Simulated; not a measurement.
**Al2O3: densities and their differences**

For Al2O3 at its listed geometry, this session asks how the density differs from that of free atoms, which states sit where, where a hole goes, where an added electron goes, how the density follows a moved atom, how expansion changes the bonding charge, how the functional moves the density and how charge passes between sublattices.

Computed with an electronic-structure code (DFT LDA, scalar-relativistic, plane waves, PAW, unless a step's input says otherwise).

## 1. The structure to begin with

Symmetry: R-3, No. 148, trigonal system. The conventional cell has a = 4.798 Å, b = 4.798 Å, c = 13.388 Å, α = 90.00°, β = 90.00°, γ = 120.00°. Al (site symmetry -3) is surrounded by 6 O at 1.91 Å. Al (site symmetry -3) has 6 O at 1.92 Å as nearest neighbours. Al (site symmetry 3) is surrounded by 6 O at 1.83 to 2.00 Å. O (site symmetry 1) is surrounded by 4 Al at 1.83 to 2.00 Å.

Structure file:

```cif
data_structure
_symmetry_space_group_name_H-M 'R-3:H'
_symmetry_Int_Tables_number 148
_cell_length_a 4.7976
_cell_length_b 4.7976
_cell_length_c 13.3881
_cell_angle_alpha 90.000
_cell_angle_beta 90.000
_cell_angle_gamma 120.000
_cell_volume 266.87
loop_
_atom_site_label
_atom_site_type_symbol
_atom_site_symmetry_multiplicity
_atom_site_Wyckoff_symbol
_atom_site_fract_x
_atom_site_fract_y
_atom_site_fract_z
_atom_site_occupancy
Al1 Al 3 a 0.00000 0.00000 0.00000 1
Al2 Al 3 b 0.33333 0.66667 0.16667 1
Al3 Al 6 c 0.00000 0.00000 0.30680 1
O1 O 18 f 0.63348 0.97890 0.25854 1
```

The structure comes from the Materials Project (structure only).

## 2. Self-consistent density

The input, input.yaml:

```yaml
crystal:
  lattice:
    - [-2.3988000139, 4.1548435013, 0.0]
    - [-4.7976000278, 0.0, 0.0]
    - [-2.3988000139, 1.3849478338, 4.4627087]
  atoms:
    - { symbol: Al, position: [0.0, 0.0, 0.0] }
    - { symbol: Al, position: [0.5, 0.5, 0.5] }
    - { symbol: Al, position: [0.30680185, 0.30680185, 0.07959445] }
    - { symbol: Al, position: [0.69319815, 0.69319815, 0.92040555] }
    - { symbol: O, position: [0.27963853, 0.60396229, 0.2243717] }
    - { symbol: O, position: [0.39603771, 0.10797252, 0.7756283] }
    - { symbol: O, position: [0.10797252, 0.72036147, 0.7756283] }
    - { symbol: O, position: [0.89202748, 0.27963853, 0.2243717] }
    - { symbol: O, position: [0.60396229, 0.89202748, 0.2243717] }
    - { symbol: O, position: [0.72036147, 0.39603771, 0.7756283] }
basis:
  ecutwfc: 500
  fft_grid_basis: typed
kpoints:
  mp_grid: { grid: [6, 6, 6] }
hamiltonian:
  xc: lda
scf:
  occupations: { method: gaussian, width: 0.05 }
output:
  forces: true
  stress: true
  eigenvalues: true
  bader: true
  write_density: true
  volumetric_format: npy
  elf: true
```

Command:

```
dft run input.yaml --threads 2 --pin off --max-ram 4096MiB --backend cpu --events-out ev --progress --plain --runs-dir out
```

The log of the run, cut to the lines that bear on the results:

```text
Warning: RAYON_NUM_THREADS=2 ignored (pool sized by the plan → 2); use --threads N
[...]
Pseudopotentials: kind: paw
Pseudopotential: Al, paw, valence charge 3, recommended cutoff 420 eV (normal), Al.paw
Pseudopotential: O, paw, valence charge 6, recommended cutoff 420 eV (normal), O.paw
Functional definition: SPW92
[...]
Crystal: 10 atoms, lattice volume = 88.956 Å³
Basis set: ecut = 500 eV, 2237 PW (Γ)
Bands: 34, of which v1, the nominal top of the filled ones, is band 24 counted from 1 (23 counted from 0)
Symmetry: 6 space group operations
Space group: R-3 (ITA 148), of the structure as read, at distance tolerance 4.5e-5 Å
k-points: 40 of 216
[...]
  atom   7  O      0.01560914     0.05093792     0.04905395
  atom   8  O     -0.01560914    -0.05093792    -0.04905395
[...]
--- Stress (GPa, compression-positive) ---
       -4.026255      -0.000000       0.000000
        0.000000      -4.026255       0.000000
        0.000000       0.000000      -3.532689
  P = ⅓ Tr σ = -3.8617 GPa (-38.617 kbar)
--- Band table (eV; the first three rows and the last of 40) ---
[...]
--- Bader charges: 10 sites ---
  site symbol  charge [e]  shift [e]
     0     Al      2.5259     0.0017
     1     Al      2.5361     0.0016
     2     Al      2.5135     0.0020
     3     Al      2.5134     0.0020
     4      O     -1.6815     0.0012
     5      O     -1.6815     0.0012
     6      O     -1.6815     0.0012
     7      O     -1.6815     0.0012
     8      O     -1.6815     0.0012
     9      O     -1.6815     0.0012
  estimated error of the sums over rays = 3.4e-4 e
```

Wall time 58 s (2 threads of Intel Xeon Platinum 8375C at 2.90GHz (Ice Lake), shared host); peak memory 0.47 GiB.

## 3. Density, ELF and deformation density

Axes a, b and c in the maps are those of this run's conventional cell (a, b, c = 4.798, 4.798, 13.388 Å).

Density in a lattice plane of the grid's cell (edges 4.80 and 13.39 Å, at 0.000 of the third edge), which holds Al and O.

Values in e/Å³, 12 rows by 6 columns:
```
0.11 0.14 0.08 0.77 6.94 0.74
0.02 0.05 0.12 0.12 0.12 0.05
0.10 0.63 6.94 1.12 0.08 0.14
0.06 0.20 0.36 0.26 0.36 0.28
0.22 0.22 0.08 0.42 6.92 1.56
0.05 0.16 0.12 0.05 0.12 0.16
0.22 1.56 6.92 0.42 0.08 0.22
0.06 0.28 0.36 0.26 0.36 0.20
0.10 0.14 0.08 1.12 6.94 0.63
0.02 0.05 0.12 0.12 0.12 0.05
0.11 0.74 6.94 0.77 0.08 0.14
0.05 0.21 0.36 0.26 0.36 0.21
```
Columns run along the first of these edges and rows up along the second, over one cell in 6 and 12 even steps from the bottom left corner. Atoms in the plane (fractional): Al at (0.00, 0.00), Al at (0.00, 0.50), Al at (0.00, 0.31), Al at (0.00, 0.69), O at (0.63, 0.26), O at (0.31, 0.41), O at (0.69, 0.59), O at (0.37, 0.74).

ELF in the same plane.

Values, 12 rows by 6 columns:
```
0.08 0.09 0.04 0.74 0.43 0.79
0.01 0.03 0.22 0.07 0.22 0.03
0.04 0.81 0.41 0.79 0.04 0.10
0.01 0.11 0.42 0.16 0.41 0.38
0.13 0.10 0.04 0.64 0.42 0.80
0.00 0.12 0.22 0.02 0.22 0.12
0.13 0.80 0.42 0.64 0.04 0.10
0.01 0.38 0.41 0.16 0.42 0.11
0.04 0.10 0.04 0.79 0.41 0.81
0.01 0.03 0.22 0.07 0.22 0.03
0.08 0.79 0.43 0.74 0.04 0.09
0.00 0.16 0.41 0.13 0.41 0.16
```
Columns run along the first of these edges and rows up along the second, over one cell in 6 and 12 even steps from the bottom left corner. Atoms in the plane (fractional): Al at (0.00, 0.00), Al at (0.00, 0.50), Al at (0.00, 0.31), Al at (0.00, 0.69), O at (0.63, 0.26), O at (0.31, 0.41), O at (0.69, 0.59), O at (0.37, 0.74).

Both are smooth fields of the valence electrons: close to the nuclei they are not physical.

The highest ELF values outside the cores: 0.87 on the O–Al line, 0.6 Å from O; 0.87 in the shell around O, 0.6 Å from O.

The reference for the deformation density is the superposition of neutral spherical atoms (taken from a run stopped after its first cycle, not shown).

Deformation density: the crystal less neutral atoms. These are valence pseudo-densities (PAW): inside the atomic spheres they are not the true ones.

Deformation density in a lattice plane of the grid's cell (edges 4.80 and 5.25 Å, at 0.280 of the third edge), which holds Al and O.

Ten even steps from '0' (-103.48 × 10⁻³ e/Å³) to '9' (263.93 × 10⁻³ e/Å³):
```
1111111100013455443211
0011223321113566776421
1012234442112456788642
1112234554212345579753
2112234565421234467753
2212234577532123445543
2212223467642111233333
2222222345542100122222
2222222222321000011222
1111111111110001111111
1111111111100012332222
2111111111110123555432
3210001111111124677644
5420000111111123578766
8741000011111112455557
9963100000001112345536
7974100000000011246765
6654100000000001124666
4432100000001111112344
2211000000012222211122
```
Columns run along the first of these edges and rows up along the second, over one cell in 22 and 20 even steps from the bottom left corner. Atoms in the plane (fractional): Al at (0.31, 0.08), O at (0.89, 0.22).

> Where does charge go when the atoms form this crystal?

Al–O (1.83 Å): Δρ is +0.16 e/Å³ at the midpoint. Al–O (1.91 Å): Δρ is +0.11 e/Å³ at the midpoint. Al–O (2.00 Å): Δρ is +0.07 e/Å³ at the midpoint. Outside the cores the largest gain is 0.29 e/Å³, at the edge of the O core regions, and the largest loss 0.11 e/Å³, at the edge of the Al core regions. The rearranged charge, half the integral of |Δρ|, is about 0.26 e an atom. Bader charges: Al +2.52 and O −1.68 e.

## 4. Densities by energy window

The windows are set from the levels of the base run, in eV from its Fermi level.

input.yaml, as its differences from that of step 2:

```diff
@@ -25,9 +25,27 @@
   occupations: { method: gaussian, width: 0.05 }
+  n_extra_bands: 10
 output:
   forces: true
-  stress: true
+  stress: false
   eigenvalues: true
-  bader: true
-  write_density: true
+  bader: false
+  write_density: false
   volumetric_format: npy
-  elf: true
+  band_densities:
+    - { e_range: [-3.59, -2.98] }
+    - { e_range: [2.98, 3.59] }
+    - { e_range: [-9.7, -7.45] }
+    - { e_range: [-7.45, -5.22] }
+    - { e_range: [-9.71, -2.96] }
+    - { e_range: [-22.01, -18.87] }
+  dos:
+    e_range: [-30, 8]
+    de: 0.02
+    method: { smearing: { sigma: 0.03, scheme: gaussian } }
+    projected: { site_lists: { Al: [Al], O: [O] } }
+checkpoint:
+  read: start.run
+  write: ck
+  compress: false
+  write_wavefunctions: false
+  write_every: 100000
```

Command:

```
dft run input.yaml --threads 2 --pin off --max-ram 4096MiB --backend cpu --events-out ev --progress --plain --runs-dir out
```

The log of the run, cut to the lines that bear on the results:

```text
Warning: RAYON_NUM_THREADS=2 ignored (pool sized by the plan → 2); use --threads N
scf.n_extra_bands = 10 over 24 filled bands (N_el = 48.0): the run solves 34 bands
[...]
Pseudopotentials: kind: paw
Pseudopotential: Al, paw, valence charge 3, recommended cutoff 420 eV (normal), Al.paw
Pseudopotential: O, paw, valence charge 6, recommended cutoff 420 eV (normal), O.paw
Functional definition: SPW92
[...]
Crystal: 10 atoms, lattice volume = 88.956 Å³
[...]
  e_range: [-3.59, -2.98]                       4.305556             2.2e-6           0
  e_range: [2.98, 3.59]                         0.083333             3.6e-4           0
  e_range: [-9.7, -7.45]                        9.101852             2.0e-6           0
  e_range: [-7.45, -5.22]                       9.425926             1.8e-6           0
  e_range: [-9.71, -2.96]                      36.000000             2.4e-6           0
  e_range: [-22.01, -18.87]                    12.000000             2.4e-6           0
```

Wall time 3.6 s (2 threads of Intel Xeon Platinum 8375C at 2.90GHz (Ice Lake), shared host); peak memory 0.46 GiB.

```tsv
window (eV from the valence-band maximum)	what it holds	electrons a cell	main Löwdin character
−19.0 to −15.9 eV	a separate group of bands (semicore or deep states)	12.00	O 2s (75 %) and Al 3p (20 %)
−6.7 to 0.0 eV	the whole upper valence band	36.00	O 2p (85 %)
−6.7 to −4.5 eV	the lower third of the upper valence band	9.10	O 2p (75 %), Al 3p (10 %) and Al 3s (10 %)
−4.5 to −2.2 eV	the middle third of the upper valence band	9.43	O 2p (80 %) and Al 3p (10 %)
−0.6 to 0.0 eV	the top of the valence band	4.31	O 2p (over 95 %)
+6.0 to +6.6 eV	the bottom of the conduction band	0.08	Al 3s (40 %), O 2s (40 %) and Al 3p (15 %)
```

Density of the top of the valence band, scaled to one electron a cell, in a lattice plane of the grid's cell (edges 4.80 and 5.25 Å, at 0.280 of the third edge), which holds Al and O.

Ten even steps from ' ' (0.19 × 10⁻³ per Å³) to '@' (162.09 × 10⁻³ per Å³):
```
                            ....            
                          ........          
                            ..::::....      
                              ....----::..  
                                ..==++--..  
                                  ..--::....
              ..                    ......  
                                            
                                            
                                            
                                            
                                            
                                ..::::::..  
                                ..--++**--..
..                                ::++@@%%--
::..                              ..::##@@++
--..                                ..--++++
::..                                  ..::::
                                            
                                            
```
Columns run along the first of these edges and rows up along the second, over one cell in 22 and 20 even steps from the bottom left corner. Atoms in the plane (fractional): Al at (0.31, 0.08), O at (0.89, 0.22).

Projected on a minimal set of atomic orbitals (Löwdin), they are O 2p (over 95 %). In space (atomic cells sized by Bader volumes) the density divides as O over 95 % and Al little. 

## 5. Removing 0.5 electron a cell

A uniform background keeps the cell neutral, and the atoms stay fixed.

input.yaml, as its differences from that of step 2:

```diff
@@ -16,2 +16,3 @@
     - { symbol: O, position: [0.72036147, 0.39603771, 0.7756283] }
+total_charge: 0.5
 basis:
@@ -32,2 +33 @@
   volumetric_format: npy
-  elf: true
```

Command:

```
dft run input.yaml --threads 2 --pin off --max-ram 4096MiB --backend cpu --events-out ev --progress --plain --runs-dir out
```

The log of the run, cut to the lines that bear on the results:

```text
Warning: RAYON_NUM_THREADS=2 ignored (pool sized by the plan → 2); use --threads N
[...]
Pseudopotentials: kind: paw
Pseudopotential: Al, paw, valence charge 3, recommended cutoff 420 eV (normal), Al.paw
Pseudopotential: O, paw, valence charge 6, recommended cutoff 420 eV (normal), O.paw
Functional definition: SPW92
[...]
Crystal: 10 atoms, lattice volume = 88.956 Å³
Basis set: ecut = 500 eV, 2237 PW (Γ)
[...]
--- Band table (eV; the first three rows and the last of 40) ---
[...]
--- Bader charges: 10 sites ---
  site symbol  charge [e]  shift [e]
     0     Al      2.5331     0.0017
     1     Al      2.5444     0.0016
     2     Al      2.5211     0.0020
     3     Al      2.5211     0.0020
     4      O     -1.6033     0.0012
     5      O     -1.6033     0.0012
     6      O     -1.6033     0.0012
     7      O     -1.6033     0.0012
     8      O     -1.6033     0.0012
     9      O     -1.6033     0.0012
  estimated error of the sums over rays = 3.3e-4 e
```

It took 57 s on 2 threads of Intel Xeon Platinum 8375C at 2.90GHz (Ice Lake), shared host; peak memory 0.47 GiB.

Change of density for each electron removed.

Density after less before, for each carrier, in a lattice plane of the grid's cell (edges 4.80 and 5.25 Å, at 0.280 of the third edge), which holds Al and O.

Ten even steps from '0' (-42.94 × 10⁻³ per Å³) to '9' (17.61 × 10⁻³ per Å³):
```
6666555556554434455555
6666554445554333445555
5666655444555444664445
5666665444555556762234
5565555544456655530023
5565554444455555531123
5566554444445555543334
5666655444445555555555
6666665554455555555555
6666666655555555555666
6666666666665555455556
6666666666666554444455
5556655566666654433345
4555555555666655443365
5445555555566666567369
7445566655566666668538
5445566666566666655533
4455666666656666655433
4555566666655556665544
5556556666654555556555
```
Columns run along the first of these edges and rows up along the second, over one cell in 22 and 20 even steps from the bottom left corner. Atoms in the plane (fractional): Al at (0.31, 0.08), O at (0.89, 0.22).

> On which atoms does the carrier sit?

In space (atomic cells sized by Bader volumes, not orbital character) the change of density that the hole brings, screening included, divides as O about 95 % and Al little; this need not match the band edge's orbital character.
Outside the cores it is densest at the edge of the O core regions.
There is almost no counter-flow of charge.

(Continued in part 2 of 3.)
